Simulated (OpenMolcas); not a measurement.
# Tc³⁺ among point charges: CASSCF levels and susceptibility

Aim: the splitting of the states of Tc³⁺ in the field of 6 point charges, its lowest levels with spin-orbit coupling and its magnetic susceptibility.

Method: state-averaged CASSCF, spin-orbit coupling by RASSI with atomic mean-field integrals. Code: OpenMolcas 26.06.

1 further run of the same task is left out (it didn't finish).

**1. The system**

* Species: Tc³⁺ (technetium, Z = 43, 40 electrons)
* Basis: ANO-RCC-VTZP [7s6p4d2f1g], 68 functions
* Scalar Hamiltonian: DKH2, point nucleus
* Inactive shells: 1s 2s 2p 3s 3p 3d 4s 4p
* Active space: 4 electrons in 5 orbitals (4d)
* Some configurations of this space: 4d⁴
* Orbitals: optimised for each spin and parity, averaged over all roots

The outer shells:

4d4
```
4d [↑ ][↑ ][↑ ][↑ ][  ]
```

The ion sits among 6 point charges of -1.7 e arranged as an octahedron (Oh), 1.91 Å from the ion. The active orbitals were held to one l.

Each step is its own input file, run in one work folder so that later steps find the files of earlier ones. Labels, J, g values, rates, χT and fits are worked out afterwards by a script from the matrices that RASSI stores. The input lists half of the charges; inversion (Group=XYZ) makes the rest.

**2. Basis and integrals**

Input file a.inp:

```
&GATEWAY
Coord
1

Tc 0.0 0.0 0.0
Basis=ANO-RCC-VTZP
Group=XYZ
NoMove
AngMom=0.0 0.0 0.0
AMFI
XField
3 Angstrom 0
1.910000 0.000000 0.000000 -1.700000
0.000000 1.910000 0.000000 -1.700000
0.000000 0.000000 1.910000 -1.700000
&SEWARD
```

On the command line:

```bash
OMP_NUM_THREADS=1 MOLCAS_MEM=1689 MOLCAS_PROJECT=a pymolcas a.inp > a.log
```

The program printed:

```text
Basis set label: TC.ANO-RCC...7S6P4D2F1G.

      Electronic valence basis set:
      ------------------
      Associated Effective Charge  43.000000 au
      Associated Actual Charge     43.000000 au
      Nuclear Model: Point charge

      Shell  nPrim  nBasis  Cartesian Spherical Contaminant
         s      21       7        X
         p      18       6        X
         d      13       4                 X
         f       6       2                 X
         g       4       1                 X
                  Relativistic Douglas-Kroll-Hess integrals:
                    - DKH order of Hamiltonian: 2
                    - DKH order of Properties : 0
                  Atomic mean-field integrals
```

**3. CASSCF: quintets of even parity, 5 roots**

Input file a.inp:

```
&RASSCF
FileOrb=start.orb
Symmetry=1
Spin=5
nActEl=4 0 0
Inactive=9 9
Ras2=5 0
CIRoot=5 5 1
SDav=5
CIMx=300
Iter=120 100
PrWF=0.3
OrbListing=Nothing
MaxOrb=0
SupSym
1
20 4 5 6 7 8 10 11 12 13 14 18 19 20 21 22 23 24 25 26 27
0
>>> COPY $Project.JobIph JOB001
```

start.orb holds the contracted functions of the basis, ordered by shell, or the orbitals of the step before.

The program printed, shortened:

```text
[...]
      Number of active orbitals                  5
[...]
      Spin quantum number                      2.0
[...]
      Active orbitals                            5   0
[...]
      Number of CSFs                             5
      Number of root(s) required                 5
[...]
      Convergence after 10 iterations
[...]
      Natural orbitals and occupation numbers for root  1
      sym 1:   1.000000   1.000000   0.000000   1.000000   1.000000
      Natural orbitals and occupation numbers for root  2
      sym 1:   1.000000   1.000000   1.000000   1.000000  -0.000000
      Natural orbitals and occupation numbers for root  3
      sym 1:   1.000000   1.000000   1.000000  -0.000000   1.000000
::    RASSCF root number  1 Total energy:  -4289.22186269
::    RASSCF root number  2 Total energy:  -4289.22186269
::    RASSCF root number  3 Total energy:  -4289.16844916
::    RASSCF root number  4 Total energy:  -4289.16844916
::    RASSCF root number  5 Total energy:  -4289.16844916
```

**4. Reference wave functions, triplets of even parity, 45 roots**

Input file a.inp:

```
&RASSCF
FileOrb=start.orb
Symmetry=1
Spin=3
nActEl=4 0 0
Inactive=9 9
Ras2=5 0
CIRoot=45 45 1
SDav=45
CIMx=300
Iter=120 100
PrWF=0.3
OrbListing=Nothing
MaxOrb=0
SupSym
1
20 4 5 6 7 8 10 11 12 13 14 18 19 20 21 22 23 24 25 26 27
0
>>> COPY $Project.JobIph JOB002
```

On the command line:

```bash
OMP_NUM_THREADS=1 MOLCAS_MEM=1689 MOLCAS_PROJECT=a pymolcas a.inp > a.log
```

The program printed, shortened:

```text
[...]
      Number of active orbitals                  5
[...]
      Spin quantum number                      1.0
[...]
      Active orbitals                            5   0
[...]
      Number of CSFs                            45
      Number of root(s) required                45
[...]
      Convergence after  8 iterations
[...]
      Natural orbitals and occupation numbers for root  1
      sym 1:   1.925382   0.053988   0.999802   0.020659   1.000169
      Natural orbitals and occupation numbers for root  2
      sym 1:   1.000333   0.053659   1.925828   0.020589   0.999591
      Natural orbitals and occupation numbers for root  3
      sym 1:   1.000411   0.020616   0.999533   0.053803   1.925636
::    RASSCF root number  1 Total energy:  -4289.18714715
::    RASSCF root number  2 Total energy:  -4289.18714715
::    RASSCF root number  3 Total energy:  -4289.18714715
[...]
::    RASSCF root number 27 Total energy:  -4289.06767616
::    RASSCF root number 28 Total energy:  -4289.06657269
::    RASSCF root number 29 Total energy:  -4289.06657268
::    RASSCF root number 30 Total energy:  -4289.05728200
```

**5. Reference wave functions, singlets of even parity, 50 roots**

Input file a.inp:

```
&RASSCF
FileOrb=start.orb
Symmetry=1
Spin=1
nActEl=4 0 0
Inactive=9 9
Ras2=5 0
CIRoot=50 50 1
SDav=50
CIMx=300
Iter=120 100
PrWF=0.3
OrbListing=Nothing
MaxOrb=0
SupSym
1
20 4 5 6 7 8 10 11 12 13 14 18 19 20 21 22 23 24 25 26 27
0
>>> COPY $Project.JobIph JOB003
```

On the command line:

```bash
OMP_NUM_THREADS=1 MOLCAS_MEM=1689 MOLCAS_PROJECT=a pymolcas a.inp > a.log
```

The program printed, shortened:

```text
[...]
      Number of active orbitals                  5
[...]
      Spin quantum number                      0.0
[...]
      Active orbitals                            5   0
[...]
      Number of CSFs                            50
      Number of root(s) required                50
[...]
      Convergence after  8 iterations
[...]
      Natural orbitals and occupation numbers for root  1
      sym 1:   1.186910   0.033446   0.837462   0.078940   1.863241
      Natural orbitals and occupation numbers for root  2
      sym 1:   0.850203   0.031314   1.869732   0.079274   1.169477
      Natural orbitals and occupation numbers for root  3
      sym 1:   1.876339   0.083782   0.900708   0.033706   1.105465
::    RASSCF root number  1 Total energy:  -4289.14676290
::    RASSCF root number  2 Total energy:  -4289.14676290
::    RASSCF root number  3 Total energy:  -4289.14676290
[...]
::    RASSCF root number 27 Total energy:  -4289.03084234
::    RASSCF root number 28 Total energy:  -4289.02254455
::    RASSCF root number 29 Total energy:  -4289.00444411
::    RASSCF root number 30 Total energy:  -4289.00444411
```

**6. RASSI: spin-orbit coupling between the states**

Input file a.inp:

```
&RASSI
NrOfJobIphs=3 5 45 50
1 2 3 4 5
1 2 3 4 5 6 7 8 9 10 11 12 13 14 15 16 17 18 19 20 21 22 23 24 25 26 27
28 29 30 31 32 33 34 35 36 37 38 39 40 41 42 43 44 45
1 2 3 4 5 6 7 8 9 10 11 12 13 14 15 16 17 18 19 20 21 22 23 24 25 26 27
28 29 30 31 32 33 34 35 36 37 38 39 40 41 42 43 44 45 46 47 48 49 50
IphNames
JOB001
JOB002
JOB003
EJob
SpinOrbit
DIPRint=1.0
SOCoupling=1000.0
Subsets=2
Property=9
'ANGMOM' 1 'ANGMOM' 2 'ANGMOM' 3 'MLTPL  1' 1 'MLTPL  1' 2 'MLTPL  1' 3
'AMFI' 1 'AMFI' 2 'AMFI' 3
SOProperty=3
'ANGMOM' 1 'ANGMOM' 2 'ANGMOM' 3
```

On the command line:

```bash
OMP_NUM_THREADS=1 MOLCAS_MEM=1689 MOLCAS_PROJECT=a pymolcas a.inp > a.log
```

The program printed, shortened:

```text
SPIN-FREE ENERGIES:
  (Shifted by EMIN (a.u.) =      -4289.2218626857)
 SF State       Relative EMIN(au)   Rel lowest level(eV)    D:o, cm**(-1)      L_eff
     1             0.0000000000        0.0000000000              0.0000         2.0
     2             0.0000000000        0.0000000000              0.0000         2.0
     6             0.0347155308        0.9446577170           7619.1783         3.9
     7             0.0347155322        0.9446577565           7619.1786         3.9
     8             0.0347155322        0.9446577565           7619.1786         3.9
     3             0.0534135209        1.4534559482          11722.9128         2.0
     4             0.0534135209        1.4534559482          11722.9128         2.0
     5             0.0534135209        1.4534559482          11722.9128         2.0
    51             0.0750997890        2.0435693656          16482.4985         4.7
    52             0.0750997890        2.0435693656          16482.4985         4.7
[...]
Eigenvalues of complex Hamiltonian:
   -----------------------------------
  (Shifted by EMIN (a.u.) =      -4289.2218626857)
 SO State       Relative EMIN(au)   Rel lowest level(eV)    D:o, cm**(-1)     J-value
     1            -0.0022853872        0.0000000000              0.0000         2.1
     2            -0.0016572222        0.0170932414            137.8663         1.5
     3            -0.0016572222        0.0170932408            137.8663         2.5
     4            -0.0016572222        0.0170932408            137.8663         2.5
     5            -0.0010872999        0.0326016159            262.9498         2.2
     6            -0.0010873000        0.0326016155            262.9498         2.3
     7            -0.0007218259        0.0425466706            343.1620         2.3
     8            -0.0007218259        0.0425466706            343.1620         2.3
     9            -0.0007218259        0.0425466707            343.1620         2.3
    10            -0.0003465458        0.0527585631            425.5265         2.4
    11             0.0309066180        0.9032004758           7284.8031         3.4
[...]
```

These steps: 26 s of run time, 1 thread of Intel Xeon Platinum 8488C (Sapphire Rapids), shared host.

Spin-free states, with their symmetry labels:

| state | degeneracy | E (cm-1) | free-ion L (%) |
| --- | --- | --- | --- |
| 5E | 2 | 0 | D (100) |
| 3T1 | 3 | 7619 | H (44) |
| 5T2 | 3 | 11723 | D (100) |
| 1T2 | 3 | 16482 | G (52) |
| 1E | 2 | 17529 | I (68) |
| 3E | 2 | 17579 | H (89) |
| 3T1 | 3 | 17783 | H (46) |
| 3T2 | 3 | 18520 | F (54) |
| 3A1 | 1 | 20430 | G (100) |
| 3A2 | 1 | 20488 | F (100) |
| 1A1 | 1 | 22844 | G (41) |
| 3E | 2 | 24021 | G (58) |
| 1A2 | 1 | 26142 | I (94) |
| 1T2 | 3 | 26158 | I (62) |
| 3T1 | 3 | 27292 | H (48) |
| 1T1 | 3 | 27889 | I (46) |
| 3T2 | 3 | 29367 | H (40) |
| 1E | 2 | 30877 | D (56) |
| 3T1 | 3 | 30990 | F (41) |
| 3T2 | 3 | 33840 | D (44) |
| 3E | 2 | 34082 | D (58) |
| 3T2 | 3 | 36121 | G (51) |
| 1T2 | 3 | 37701 | I (87) |
| 3T1 | 3 | 38704 | P (48) |

With spin-orbit coupling:

```json
{"E (cm-1)": "0.0", "Degeneracy": "1", "Label": "A1", "2S+1": "5"}
{"E (cm-1)": "137.9", "Degeneracy": "3", "Label": "T1", "2S+1": "5"}
{"E (cm-1)": "262.9", "Degeneracy": "2", "Label": "E", "2S+1": "5"}
{"E (cm-1)": "343.2", "Degeneracy": "3", "Label": "T2", "2S+1": "5"}
{"E (cm-1)": "425.5", "Degeneracy": "1", "Label": "A2", "2S+1": "5"}
{"E (cm-1)": "7285", "Degeneracy": "1", "Label": "A1", "2S+1": "3"}
{"E (cm-1)": "7781", "Degeneracy": "3", "Label": "T1", "2S+1": "3"}
{"E (cm-1)": "8280", "Degeneracy": "3", "Label": "T2", "2S+1": "3"}
{"E (cm-1)": "8379", "Degeneracy": "2", "Label": "E", "2S+1": "3"}
{"E (cm-1)": "11552", "Degeneracy": "1", "Label": "A1", "2S+1": "5"}
{"E (cm-1)": "11583", "Degeneracy": "3", "Label": "T1", "2S+1": "5"}
{"E (cm-1)": "11606", "Degeneracy": "3", "Label": "T2", "2S+1": "5"}
{"E (cm-1)": "12200", "Degeneracy": "2", "Label": "E", "2S+1": "5"}
{"E (cm-1)": "12212", "Degeneracy": "3", "Label": "T1", "2S+1": "5"}
{"E (cm-1)": "12593", "Degeneracy": "3", "Label": "T2", "2S+1": "5"}
{"E (cm-1)": "16135", "Degeneracy": "3", "Label": "T2", "2S+1": "1"}
{"E (cm-1)": "17085", "Degeneracy": "2", "Label": "E", "2S+1": "1"}
{"E (cm-1)": "17461", "Degeneracy": "1", "Label": "A1", "2S+1": "3"}
{"E (cm-1)": "17866", "Degeneracy": "3", "Label": "T1", "2S+1": "3"}
{"E (cm-1)": "17889", "Degeneracy": "3", "Label": "T1", "2S+1": "3"}
{"E (cm-1)": "18137", "Degeneracy": "3", "Label": "T2", "2S+1": "3"}
{"E (cm-1)": "18821", "Degeneracy": "2", "Label": "E", "2S+1": "3"}
{"E (cm-1)": "18916", "Degeneracy": "3", "Label": "T1", "2S+1": "3"}
{"E (cm-1)": "19024", "Degeneracy": "3", "Label": "T2", "2S+1": "3"}
```

The table of states holds 24 of 43 computed; the rest, higher up, is left out.

Powder χT (cm³ K/mol): 0.05 at 2 K, 0.12 at 5 K, 0.25 at 10 K, 0.50 at 20 K, 1.21 at 50 K, 1.94 at 100 K, 2.27 at 150 K, 2.43 at 200 K, 2.52 at 250 K, 2.58 at 300 K.

Orbitals of the lowest block (energies include the constant potential of the surroundings):

| shell | space | energy (hartree) | mean occupation | ⟨r²⟩ (bohr²) |
| --- | --- | --- | --- | --- |
| 1s | inactive | -775.6783 | 2.000 | 0.00155 |
| 2s | inactive | -112.1192 | 2.000 | 0.0262 |
| 2p | inactive | -99.9866 | 6.000 | 0.0207 |
| 3s | inactive | -19.3904 | 2.000 | 0.195 |
| 3p | inactive | -15.2887 | 6.000 | 0.199 |
| 3d | inactive | -8.6323 | 10.000 | 0.189 |
| 4s | inactive | -1.6076 | 2.000 | 1.27 |
| 4p | inactive | -0.3611 | 6.000 | 1.54 |
| 4d | RAS2 |  | 4.000 | 2.84 |

**7. Outcome**

| quantity | value |
| --- | --- |
| method | CASSCF |
| spin-free ground state | 5E, 2-fold in its orbital part |
| first state of the same spin within the active space | 5T2 at 11700 cm⁻¹ |
| lowest level | 1-fold A1 |
| next level | 137.9 cm⁻¹ |
| χT at 300 K | 2.58 cm³ K/mol |
| effective moment at 300 K | 4.54 μB |

**Reading.** The spin-free ground state (5E) comes to 100 % from free-ion D terms and keeps the highest spin of the shell. χT at 300 K is 2.58, against 3.01 cm³ K/mol for the spin alone, so spin-orbit coupling lowers it. An active space of the d shell alone favours high spin; real ions in strong fields can be low spin. An orbital doublet at a regular site is open to a Jahn-Teller distortion, which this geometry leaves out. The field of point charges can differ much from that of real complexes. With metal d orbitals alone active, the gaps between spin states are rough; where two lie within a few thousand cm-1, their order is open. Point charges carry no covalency, so the field is a model and not that of real ligands.
